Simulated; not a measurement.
# Al₂O₃: a line through an energy map, part 2 of 2

How does the energy of Al2O3 (R3m, No. 160; 5 atoms in the cell) vary with amplitude of mode 5 (225 cm⁻¹), at amplitude of mode 4 (225 cm⁻¹) = −0.060 Å?

DFT PBEsol, scalar-relativistic, plane waves, PAW. The steps go on from the part before.

### Step 8. Grid point (−0.060 Å, 0.060 Å)

input.yaml

```yaml
crystal:
  lattice:
    - [1.5078782496, 0.8705739133, 5.7735195952]
    - [-1.5078782496, 0.8705739133, 5.7735195952]
    - [0.0, -1.7411478266, 5.7735195952]
  atoms:
    - { symbol: Al, position: [0.8299247186, 0.7758409644, 0.8154330203] }
    - { symbol: Al, position: [0.2864653039, 0.3343933122, 0.299307575] }
    - { symbol: O, position: [0.9527537592, 0.9977868012, 0.9648203265] }
    - { symbol: O, position: [0.4238442934, 0.4097524633, 0.4200683989] }
    - { symbol: O, position: [0.2022249471, 0.1816651024, 0.1967159533] }
basis:
  ecutwfc: 520.0
kpoints:
  mp_grid: { grid: [9, 9, 9] }
hamiltonian:
  xc: pbesol
  pseudopotentials: { kind: paw, paw: { folder: soft_1 } }
scf:
  occupations: { method: gaussian, width: 0.05 }
output:
  forces: true
  stress: true
  eigenvalues: true
```

Run with:

```
dft run input.yaml --threads 1 --pin off --max-ram 2048MiB --backend cpu --events-out ev --progress --plain --runs-dir out
```

Log, shortened:

```text
Warning: <dir> the record states the generating functional pbe (its physics header spells it `PBE`), which answers neither for hamiltonian.xc's functional nor for the pbesol family's — results may be inconsistent (PPs are generated against a specific XC)
[...]
Warning: RAYON_NUM_THREADS=1 ignored (pool sized by the plan → 1); use --threads N
[...]
Pseudopotentials: kind: paw
Pseudopotential: Al, paw, valence charge 3, recommended cutoff 420 eV (normal), <dir>
Pseudopotential: O, paw, valence charge 6, recommended cutoff 420 eV (normal), <dir>
Functional definition: PBEsol
[...]
Crystal: 5 atoms, lattice volume = 45.474 Å³
Basis set: ecut = 520 eV, 1245 PW (Γ), FFT grids on a1−a3, a2−a3, a3, exchange–correlation on 48×48×90 points (8 copies of the dense FFT grid, shifted against one another)
Bands: 17, of which v1, the nominal top of the filled ones, is band 12 counted from 1 (11 counted from 0)
Symmetry: 1 space group operations
Space group: P1 (ITA 1), of the structure as read, at distance tolerance 3.6e-5 Å
[...]
SCF iter   7: F=-2738.875517 eV  HF=-2738.875517 eV  |F-HF|=2.25e-8  |Δ(HF+E_count)|=   2.35e-7  Δρ=1.22e-5  dr2=3.67e-8  ethr=4.17e-10  ⟨swp⟩=5.5  Hψ=28770  notcnv=0
[...]
SCF converged after 7 iterations
Free energy (F): -2738.875517 eV
[...]
E sigma→0 (E₀):  -2738.875517 eV
Fermi energy:    9.607154 eV
[...]
--- Forces (eV/Å), atoms counted from 1 ---
  atom   1  Al    -0.40822916     0.10511903    -0.00433352
  atom   2  Al     0.36436496    -0.10075172     0.00634978
  atom   3  O      0.18473692    -0.02614619     0.00522717
  atom   4  O     -0.07017263     0.03213695    -0.02680928
  atom   5  O     -0.07068909    -0.01036019     0.01957624
[...]
--- Stress (GPa, compression-positive) ---
       -0.250186       1.490935       0.574845
        1.490940       0.535038      -0.336751
        0.574845      -0.336747       0.435213
  P = ⅓ Tr σ = 0.2400 GPa (2.400 kbar)
--- Band table (eV; the first three rows and the last of 365) ---
  k-point 0: bands = ["-12.1201", "-10.3618", "-9.2379", "2.5447", "3.1163", "3.7162", "3.7280", "5.6371", "5.6663", "6.5530", "6.5653", "7.5824", "11.6319", "15.0635", "15.2174", "19.7699"]
[...]
```

It took 60 s on 1 thread of Arm Neoverse N1, shared host; peak memory 0.62 GiB.

Energy on the map's scale: 41 meV.

### Step 9. Point (−0.060 Å, 0.119 Å)

input.yaml

```yaml
crystal:
  lattice:
    - [1.5078782496, 0.8705739133, 5.7735195952]
    - [-1.5078782496, 0.8705739133, 5.7735195952]
    - [0.0, -1.7411478266, 5.7735195952]
  atoms:
    - { symbol: Al, position: [0.8527449138, 0.7644308667, 0.8040229227] }
    - { symbol: Al, position: [0.266242475, 0.3445047267, 0.3094189895] }
    - { symbol: O, position: [0.9337524375, 1.0072874621, 0.9743209873] }
    - { symbol: O, position: [0.4297902253, 0.4067794973, 0.417095433] }
    - { symbol: O, position: [0.2109000045, 0.1773275738, 0.1923784247] }
basis:
  ecutwfc: 520.0
kpoints:
  mp_grid: { grid: [9, 9, 9] }
hamiltonian:
  xc: pbesol
  pseudopotentials: { kind: paw, paw: { folder: soft_1 } }
scf:
  occupations: { method: gaussian, width: 0.05 }
output:
  forces: true
  stress: true
  eigenvalues: true
```

Run with:

```
dft run input.yaml --threads 1 --pin off --max-ram 2048MiB --backend cpu --events-out ev --progress --plain --runs-dir out
```

Log, shortened:

```text
[...]
SCF converged after 7 iterations
Free energy (F): -2738.811858 eV
[...]
E sigma→0 (E₀):  -2738.811858 eV
Fermi energy:    9.602593 eV
[...]
--- Forces (eV/Å), atoms counted from 1 ---
  atom   1  Al    -0.68113739    -0.05520745     0.00301580
  atom   2  Al     0.58861824     0.02464024     0.01658333
  atom   3  O      0.33372158     0.09838000     0.01256882
  atom   4  O     -0.08684437     0.04007544    -0.06990607
  atom   5  O     -0.15434233    -0.10788735     0.03774677
[...]
--- Stress (GPa, compression-positive) ---
        0.524439       2.436079       0.636770
        2.436088       0.192212      -0.575598
        0.636770      -0.575593       1.171469
  P = ⅓ Tr σ = 0.6294 GPa (6.294 kbar)
--- Band table (eV; the first three rows and the last of 365) ---
  k-point 0: bands = ["-12.1228", "-10.3584", "-9.2340", "2.5582", "3.1092", "3.7065", "3.7343", "5.6207", "5.6744", "6.5689", "6.5879", "7.5973", "11.6079", "15.0495", "15.1959", "19.7287"]
[...]
```

Run time: 60 s. Hardware: 1 thread of Arm Neoverse N1, shared host; peak memory 0.62 GiB.

Energy on the map's scale: 104 meV.

### Step 10. The run at (−0.060 Å, 0.179 Å)

input.yaml

```yaml
crystal:
  lattice:
    - [1.5078782496, 0.8705739133, 5.7735195952]
    - [-1.5078782496, 0.8705739133, 5.7735195952]
    - [0.0, -1.7411478266, 5.7735195952]
  atoms:
    - { symbol: Al, position: [0.8756033979, 0.7530016247, 0.7925936806] }
    - { symbol: Al, position: [0.2459857152, 0.3546331066, 0.3195473694] }
    - { symbol: O, position: [0.9147192345, 1.0168040636, 0.9838375888] }
    - { symbol: O, position: [0.4357461335, 0.4038015432, 0.4141174789] }
    - { symbol: O, position: [0.2195896173, 0.1729827674, 0.1880336183] }
basis:
  ecutwfc: 520.0
kpoints:
  mp_grid: { grid: [9, 9, 9] }
hamiltonian:
  xc: pbesol
  pseudopotentials: { kind: paw, paw: { folder: soft_1 } }
scf:
  occupations: { method: gaussian, width: 0.05 }
output:
  forces: true
  stress: true
  eigenvalues: true
```

Run with:

```
dft run input.yaml --threads 1 --pin off --max-ram 2048MiB --backend cpu --events-out ev --progress --plain --runs-dir out
```

Log, shortened:

```text
Warning: <dir> the record states the generating functional pbe (its physics header spells it `PBE`), which answers neither for hamiltonian.xc's functional nor for the pbesol family's — results may be inconsistent (PPs are generated against a specific XC)
[...]
Warning: RAYON_NUM_THREADS=1 ignored (pool sized by the plan → 1); use --threads N
[...]
[... 4 set-up lines as earlier in the session ...]
[...]
Crystal: 5 atoms, lattice volume = 45.474 Å³
Basis set: ecut = 520 eV, 1245 PW (Γ), FFT grids on a1−a3, a2−a3, a3, exchange–correlation on 48×48×90 points (8 copies of the dense FFT grid, shifted against one another)
Bands: 17, of which v1, the nominal top of the filled ones, is band 12 counted from 1 (11 counted from 0)
[... 2 set-up lines as earlier in the session ...]
[...]
SCF iter   7: F=-2738.701991 eV  HF=-2738.701991 eV  |F-HF|=1.82e-8  |Δ(HF+E_count)|=   1.85e-7  Δρ=1.17e-5  dr2=3.28e-8  ethr=4.17e-10  ⟨swp⟩=5.1  Hψ=28571  notcnv=0
[...]
SCF converged after 7 iterations
Free energy (F): -2738.701991 eV
[...]
E sigma→0 (E₀):  -2738.701991 eV
Fermi energy:    9.595973 eV
[...]
--- Forces (eV/Å), atoms counted from 1 ---
  atom   1  Al    -0.97387044    -0.22474185     0.03464274
  atom   2  Al     0.80670172     0.14716024     0.03079830
  atom   3  O      0.50427070     0.23661027     0.02549114
  atom   4  O     -0.07361877     0.06340106    -0.14780250
  atom   5  O     -0.26345979    -0.22242471     0.05687863
[...]
--- Stress (GPa, compression-positive) ---
        1.443110       3.384194       0.443532
        3.384208       0.002328      -0.952946
        0.443533      -0.952942       2.484232
  P = ⅓ Tr σ = 1.3099 GPa (13.099 kbar)
--- Band table (eV; the first three rows and the last of 365) ---
  k-point 0: bands = ["-12.1277", "-10.3523", "-9.2278", "2.5787", "3.0967", "3.6925", "3.7456", "5.5991", "5.6855", "6.5960", "6.6205", "7.6244", "11.5675", "15.0250", "15.1621", "19.6901"]
[...]
```

Run time: 60 s. Hardware: 1 thread of Arm Neoverse N1, shared host; peak memory 0.62 GiB.

Energy on the map's scale: 214 meV.

### Step 11. A further run, with the input changed

input.yaml, as its differences from that of step 10:

```diff
@@ -18,7 +18,9 @@
   pseudopotentials: { kind: paw, paw: { folder: soft_1 } }
+  hubbard: { sites: [{ species: Al, l: p, u_eff: -5.0 }] }
 scf:
   occupations: { method: gaussian, width: 0.05 }
+  max_iter: 80
 output:
   forces: true
+  eigenvalues: true
   stress: true
-  eigenvalues: true
```

Run with:

```
dft run input.yaml --threads 1 --pin off --max-ram 2048MiB --backend cpu --events-out ev --progress --plain --runs-dir out
```

Log, shortened:

```text
Warning: <dir> the record states the generating functional pbe (its physics header spells it `PBE`), which answers neither for hamiltonian.xc's functional nor for the pbesol family's — results may be inconsistent (PPs are generated against a specific XC)
[...]
Warning: RAYON_NUM_THREADS=1 ignored (pool sized by the plan → 1); use --threads N
[...]
Al: projections on atomic orbitals take those of the free atom [Ne] 3s2 3p1, of charge +0.00 (hamiltonian.pseudopotentials.projection_atoms); the dataset's partial waves leave at most 3.3e-8 of an orbital's norm unspanned inside its sphere
O: projections on atomic orbitals take those of the free atom [He] 2s2 2p4, of charge +0.00 (hamiltonian.pseudopotentials.projection_atoms); the dataset's partial waves leave at most 1.9e-8 of an orbital's norm unspanned inside its sphere
[...]
[... 3 set-up lines as earlier in the session ...]
[...]
SCF iter   8: F=-2743.822363 eV  HF=-2743.822363 eV  |F-HF|=2.50e-8  |Δ(HF+E_count)|=   3.40e-7  Δρ=1.73e-5  dr2=7.59e-8  ethr=4.17e-10  ⟨swp⟩=9.0  Hψ=34104  notcnv=0
[...]
SCF converged after 8 iterations
Free energy (F): -2743.822363 eV
[...]
E sigma→0 (E₀):  -2743.822363 eV
Fermi energy:    9.390551 eV
[...]
--- Forces (eV/Å), atoms counted from 1 ---
  atom   1  Al    -1.05391602    -0.24189168     0.02281049
  atom   2  Al     0.80112076     0.14744159     0.03836697
  atom   3  O      0.49768259     0.23213201     0.03081168
  atom   4  O     -0.02740735     0.07741243    -0.17533107
  atom   5  O     -0.21747799    -0.21509985     0.08337075
[...]
--- Stress (GPa, compression-positive) ---
        1.074034       3.343689       0.323935
        3.343700      -0.354907      -0.970916
        0.323936      -0.970914       1.857423
  P = ⅓ Tr σ = 0.8589 GPa (8.589 kbar)
--- Band table (eV; the first three rows and the last of 365) ---
  k-point 0: bands = ["-12.3420", "-10.5969", "-9.8720", "2.3736", "2.6544", "3.4157", "3.4691", "5.3265", "5.4146", "6.2622", "6.2860", "7.3239", "11.4572", "13.9801", "15.0415", "18.5192", "18.8305"]
[...]
Occupation matrices written to <dir>
```

It took 87 s on 1 thread of Arm Neoverse N1, shared host; peak memory 0.88 GiB.

### Step 12. Checking the result

This run ends as converged, with warnings (pseudo functional mismatch). Its log warns: «<dir> the record states the generating functional pbe (its physics header spells it `PBE`) ...»

In the input, hamiltonian.hubbard.sites is [{species: Al, l: p, u_eff: -5.0}]. A U of this value distorts the shell's occupations and the levels near the Fermi energy.

To undo it: delete hamiltonian.hubbard.sites.

```csv
run,ending,energy change,pressure (GPa),gap (eV),force (eV/Å),cycles,time
step 10,converged,0,1.3,3.94,1.00,7,60 s
altered,converged,-1.02 eV/atom (U changed: no physical gain or loss),0.9,4.13,1.08,8,87 s
```

Changing the Hubbard U moves the energy by -1.02 eV/atom, and the pressure goes from 1.3 to 0.9 GPa, the gap on the mesh goes from 3.94 to 4.13 eV and the largest force goes from 1.00 to 1.08 eV/Å. The U term adds an energy of its own, so the shift says nothing about which run is better. Cost: 8 SCF cycles against 7, 87 s against 60 s.

### Step 13. Results

What follows sums up all 2 parts.

| amplitude of mode 5 (225 cm⁻¹), largest displacement (Å) | step | energy (meV) | slope (meV per Å) | pressure (GPa) | band gap on the k-mesh (eV) | largest force on an atom (eV/Å) |
| --- | --- | --- | --- | --- | --- | --- |
| −0.179 | 3 | 200 | −1927 | 1.21 | 3.955 | 0.96 |
| −0.119 | 5 | 103 | −1330 | 0.62 | 4.012 | 0.68 |
| −0.060 | 6 | 42 | −695 | 0.25 | 4.048 | 0.43 |
| 0.000 | 7 | 21 | −20 | 0.12 | 4.062 | 0.30 |
| 0.060 | 8 | 41 | 695 | 0.24 | 4.050 | 0.42 |
| 0.119 | 9 | 104 | 1447 | 0.63 | 4.011 | 0.68 |
| 0.179 | 10 | 214 | 2240 | 1.31 | 3.943 | 1.00 |

Energies count from the relaxed high-symmetry cell. Slopes come from the forces (and the stress, where the cell changes), not from differences of energies.

```csv
run,outcome
"step 4, run with mixing.algorithm msr1, mixing.beta 0.7, lower_state_search light, ecutwfc left out (against step 3)",+2.0 meV/atom
"step 11, run with hubbard.sites [{species: Al, l: p, u_eff: -5.0}] (against step 10)","converged, 8 SCF cycles; not a sound result"
```

The lowest point of the line is at 0.000 Å, 21 meV from the zero. Energies and slopes round the minimum, fitted together, put the minimum at 0.0018 Å, with a curvature of about 12000 meV per Å². The highest point computed, at 0.179 Å, lies 194 meV above the lowest. This is one cut through a surface in two coordinates; the map's lowest point lies off it.
